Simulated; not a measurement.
# C6H14O3: one molecule under many settings, part 2 of 2

Gaussian basis; the settings change from run to run. Earlier steps stand in the parts before.

### Step 9. BHLYP/x2c-TZVPPall

Options: a point charge of 2.00 e beside it, relativity set to none, high accuracy.

The input, in.yaml:

```yaml
crystal:
  periodic: [false, false, false]
  atoms:
    - {symbol: C, position_ang: [1.645882, -2.217299, -1.510170]}
    - {symbol: O, position_ang: [0.990190, -2.055844, -0.280753]}
    - {symbol: C, position_ang: [-0.406065, -2.138927, -0.361117]}
    - {symbol: C, position_ang: [-1.057602, -1.083614, -1.243517]}
    - {symbol: O, position_ang: [-0.603049, 0.223380, -1.022485]}
    - {symbol: C, position_ang: [-0.811973, 0.701778, 0.281459]}
    - {symbol: C, position_ang: [-0.485216, 2.182570, 0.275131]}
    - {symbol: O, position_ang: [-0.622194, 2.759998, 1.548081]}
    - {symbol: C, position_ang: [0.502758, 2.593005, 2.369513]}
    - {symbol: H, position_ang: [1.480201, -1.366286, -2.180775]}
    - {symbol: H, position_ang: [1.324974, -3.138095, -2.018463]}
    - {symbol: H, position_ang: [2.712655, -2.289973, -1.297298]}
    - {symbol: H, position_ang: [-0.764882, -2.052913, 0.667218]}
    - {symbol: H, position_ang: [-0.722587, -3.126340, -0.736731]}
    - {symbol: H, position_ang: [-2.147567, -1.153314, -1.094809]}
    - {symbol: H, position_ang: [-0.860106, -1.287983, -2.298394]}
    - {symbol: H, position_ang: [-0.171782, 0.173982, 0.999380]}
    - {symbol: H, position_ang: [-1.858602, 0.558506, 0.589584]}
    - {symbol: H, position_ang: [-1.178161, 2.702402, -0.390759]}
    - {symbol: H, position_ang: [0.530587, 2.326727, -0.118647]}
    - {symbol: H, position_ang: [1.398582, 3.033992, 1.911041]}
    - {symbol: H, position_ang: [0.711500, 1.538515, 2.589854]}
    - {symbol: H, position_ang: [0.297156, 3.108636, 3.308056]}
basis:
  gaussian: {orbitals: x2c-TZVPPall, point_charges: [{charge: 2.00, position_ang: [5.368, -0.293, -0.487]}]}
hamiltonian: {xc: {name: BHLYP}, pseudopotentials: {relativity: none}}
accuracy: high
output: {forces: true}
```

Command:

```
dft run in.yaml --threads 5 --pin off --events-out ev --progress --plain --max-ram 66560MiB --backend cuda --devices 0, --max-vram 37GiB
```

Log, shortened:

```text
Functional definition: BHLYP
  name "BHLYP"
  cite "Becke, J. Chem. Phys. 98, 1372 (1993) doi:10.1063/1.464304"
  cite "Becke, Phys. Rev. A 38, 3098 (1988) doi:10.1103/PhysRevA.38.3098"
  cite "Lee, Yang & Parr, Phys. Rev. B 37, 785 (1988) doi:10.1103/PhysRevB.37.785"
[...]
8872 factors; integrals over basis functions are off by at most 1.2e-7 eV
[...]
mean field -12588.21824395 eV, -462.6084878643 hartree, gradient 6.8e-8 eV, S^2 0.000000; 0 other end points of the search recorded, 0 dependent functions left out
[...]
reference -12588.21828579 eV, -462.6084894019 hartree; 37, 37 occupied and 438, 438 virtual orbitals, 8872 factors
WARN: the results are in doubt because the basis set is contracted for relativity, which is off
Total energy: -12588.21828579 eV, -462.6084894019 hartree
Atom 0 at     1.645882    -2.217299    -1.510170 Å, force    -0.812700     0.079785     0.060338 eV/Å
[...]
Atom 14 at    -2.147567    -1.153314    -1.094809 Å, force     0.459548     0.013433    -0.073139 eV/Å
Atom 15 at    -0.860106    -1.287983    -2.298394 Å, force    -0.131794     0.061720     0.310300 eV/Å
Atom 16 at    -0.171782     0.173982     0.999380 Å, force    -0.229679     0.129592    -0.211338 eV/Å
Atom 17 at    -1.858602     0.558506     0.589584 Å, force     0.425901     0.053922    -0.118938 eV/Å
Atom 18 at    -1.178161     2.702402    -0.390759 Å, force     0.271778    -0.179068     0.218208 eV/Å
Atom 19 at     0.530587     2.326727    -0.118647 Å, force    -0.224946     0.031954     0.102537 eV/Å
Atom 20 at     1.398582     3.033992     1.911041 Å, force    -0.245191    -0.024679     0.086493 eV/Å
Atom 21 at     0.711500     1.538515     2.589854 Å, force    -0.123463     0.267283    -0.034092 eV/Å
Atom 22 at     0.297156     3.108636     3.308056 Å, force     0.110019    -0.183802    -0.315045 eV/Å
Dipole moment:    -0.686396    -0.337558    -0.090356 e Å
In doubt: the basis set is contracted for relativity, which is off
```

Run time: 19 s. Hardware: 1 × H100 (card shared with other runs) with 5 threads of AMD EPYC 7R13, shared host; peak host memory 2.2 GiB.

Largest force 1.079 eV/Å, dipole 3.70 D. The log holds a warning on this run.

### Step 10. HSE06/STO-3G

Set apart from the defaults: coordinates scaled by 1.12, D3(BJ) dispersion, relativity set to none, the search for lower states set to full.

The input, in.yaml:

```yaml
crystal:
  periodic: [false, false, false]
  atoms:
    - {symbol: C, position_ang: [1.843388, -2.483375, -1.691390]}
    - {symbol: O, position_ang: [1.109012, -2.302545, -0.314443]}
    - {symbol: C, position_ang: [-0.454793, -2.395599, -0.404451]}
    - {symbol: C, position_ang: [-1.184514, -1.213648, -1.392739]}
    - {symbol: O, position_ang: [-0.675415, 0.250185, -1.145184]}
    - {symbol: C, position_ang: [-0.909410, 0.785992, 0.315234]}
    - {symbol: C, position_ang: [-0.543441, 2.444478, 0.308146]}
    - {symbol: O, position_ang: [-0.696857, 3.091198, 1.733851]}
    - {symbol: C, position_ang: [0.563089, 2.904165, 2.653854]}
    - {symbol: H, position_ang: [1.657825, -1.530240, -2.442468]}
    - {symbol: H, position_ang: [1.483971, -3.514666, -2.260678]}
    - {symbol: H, position_ang: [3.038174, -2.564770, -1.452973]}
    - {symbol: H, position_ang: [-0.856668, -2.299263, 0.747285]}
    - {symbol: H, position_ang: [-0.809297, -3.501500, -0.825138]}
    - {symbol: H, position_ang: [-2.405276, -1.291712, -1.226186]}
    - {symbol: H, position_ang: [-0.963319, -1.442541, -2.574201]}
    - {symbol: H, position_ang: [-0.192395, 0.194859, 1.119306]}
    - {symbol: H, position_ang: [-2.081634, 0.625526, 0.660334]}
    - {symbol: H, position_ang: [-1.319541, 3.026690, -0.437650]}
    - {symbol: H, position_ang: [0.594258, 2.605934, -0.132885]}
    - {symbol: H, position_ang: [1.566412, 3.398071, 2.140366]}
    - {symbol: H, position_ang: [0.796880, 1.723137, 2.900636]}
    - {symbol: H, position_ang: [0.332815, 3.481672, 3.705022]}
basis:
  gaussian: {orbitals: STO-3G}
hamiltonian: {xc: {name: HSE06}, dispersion: d3bj, pseudopotentials: {relativity: none}}
scf: {lower_state_search: full}
output: {forces: true}
```

Command:

```
dft run in.yaml --threads 5 --pin off --events-out ev --progress --plain --max-ram 66560MiB --backend cpu
```

Log, shortened:

```text
Functional definition: HSE06
  name "HSE06"
  cite "Heyd, Scuseria & Ernzerhof, J. Chem. Phys. 118, 8207 (2003) doi:10.1063/1.1564060"
  cite "Krukau, Vydrov, Izmaylov & Scuseria, J. Chem. Phys. 125, 224106 (2006) doi:10.1063/1.2404663"
  cite "Heyd & Scuseria, J. Chem. Phys. 120, 7274 (2004) doi:10.1063/1.1668634"
  cite "Ernzerhof & Perdew, J. Chem. Phys. 109, 3313 (1998) doi:10.1063/1.476928"
  cite "Perdew, Burke & Ernzerhof, Phys. Rev. Lett. 77, 3865 (1996) doi:10.1103/PhysRevLett.77.3865"
  parent pbe
[...]
  # The whole range is PBE's own exchange, as in plane waves. The composition of these papers is wPBEh.
[...]
852 factors; integrals over basis functions are off by at most 4.7e-5 eV
138 factors; integrals over basis functions are off by at most 1.9e-7 eV
[...]
Atom 13 at    -0.809297    -3.501500    -0.825138 Å, force     1.024907     3.156886     1.123624 eV/Å
Atom 14 at    -2.405276    -1.291712    -1.226186 Å, force     3.460456     0.214240    -0.392163 eV/Å
Atom 15 at    -0.963319    -1.442541    -2.574201 Å, force    -0.446673     0.788200     3.447834 eV/Å
Atom 16 at    -0.192395     0.194859     1.119306 Å, force    -1.978645     1.723587    -2.276260 eV/Å
Atom 17 at    -2.081634     0.625526     0.660334 Å, force     3.346349     0.494909    -0.970931 eV/Å
Atom 18 at    -1.319541     3.026690    -0.437650 Å, force     2.108367    -1.618456     2.363751 eV/Å
Atom 19 at     0.594258     2.605934    -0.132885 Å, force    -3.247375    -0.530095     1.263560 eV/Å
Atom 20 at     1.566412     3.398071     2.140366 Å, force    -2.909513    -1.444386     1.485612 eV/Å
Atom 21 at     0.796880     1.723137     2.900636 Å, force    -0.707612     3.399967    -0.743918 eV/Å
Atom 22 at     0.332815     3.481672     3.705022 Å, force     0.445017    -1.633045    -3.202831 eV/Å
Dipole moment:     0.008776    -0.245776    -0.091677 e Å
```

Run time: 2.5 s. Hardware: 5 threads of AMD EPYC 7R13, shared host.

Largest force 3.623 eV/Å, dipole 1.26 D.

### Step 11. All runs side by side

```
              level  charge  multiplicity               geometry  functions  energy (eV)     time
     PBEsol/cc-pVDZ       0             1                relaxed        196   -12526.698     12 s
 revPBE/aug-pcseg-2       0             1                relaxed        736   -12592.295    6.5 s
    CCSD(T)/cc-pVTZ       0             1   scaled, point charge        466   -12569.226  2.6 min
 r2SCAN0/def2-TZVPP       0             1                relaxed        475   -12586.865    4.3 s
r2SCAN50/def2-mTZVP       0             1   shaken, point charge        228   -12579.928    8.6 s
        RPA/pcseg-2       0             1                relaxed        466   -12592.081     19 s
  wB97X-V/def2-SVPD       1             2  relaxed, point charge        301   -12567.591     14 s
 BHLYP/x2c-TZVPPall       0             1  relaxed, point charge        475   -12588.218     19 s
       HSE06/STO-3G       0             1                 scaled         59   -12410.250    2.5 s
```

### Step 12. Results

The summary covers parts 1 to 2.

```
                                         quantity                     value
                                             runs                         9
                                         quickest       HSE06/STO-3G, 2.5 s
                                          slowest  CCSD(T)/cc-pVTZ, 2.6 min
spread of total energies, same state and geometry                   65.6 eV
                  dipole, same state and geometry            1.42 to 1.57 D
```

CCSD(T)/cc-pVTZ took 63 times as long as HSE06/STO-3G. The jobs differ in tasks and options as well as level. The totals spread over 66 eV; they can't be compared across methods or bases. At the PBE0-D4/def2-TZVP geometry and in the same state, runs without warnings or point charges leave forces up to 0.83 eV/Å (revPBE/aug-pcseg-2), against 3.6 eV/Å where the atoms were moved.
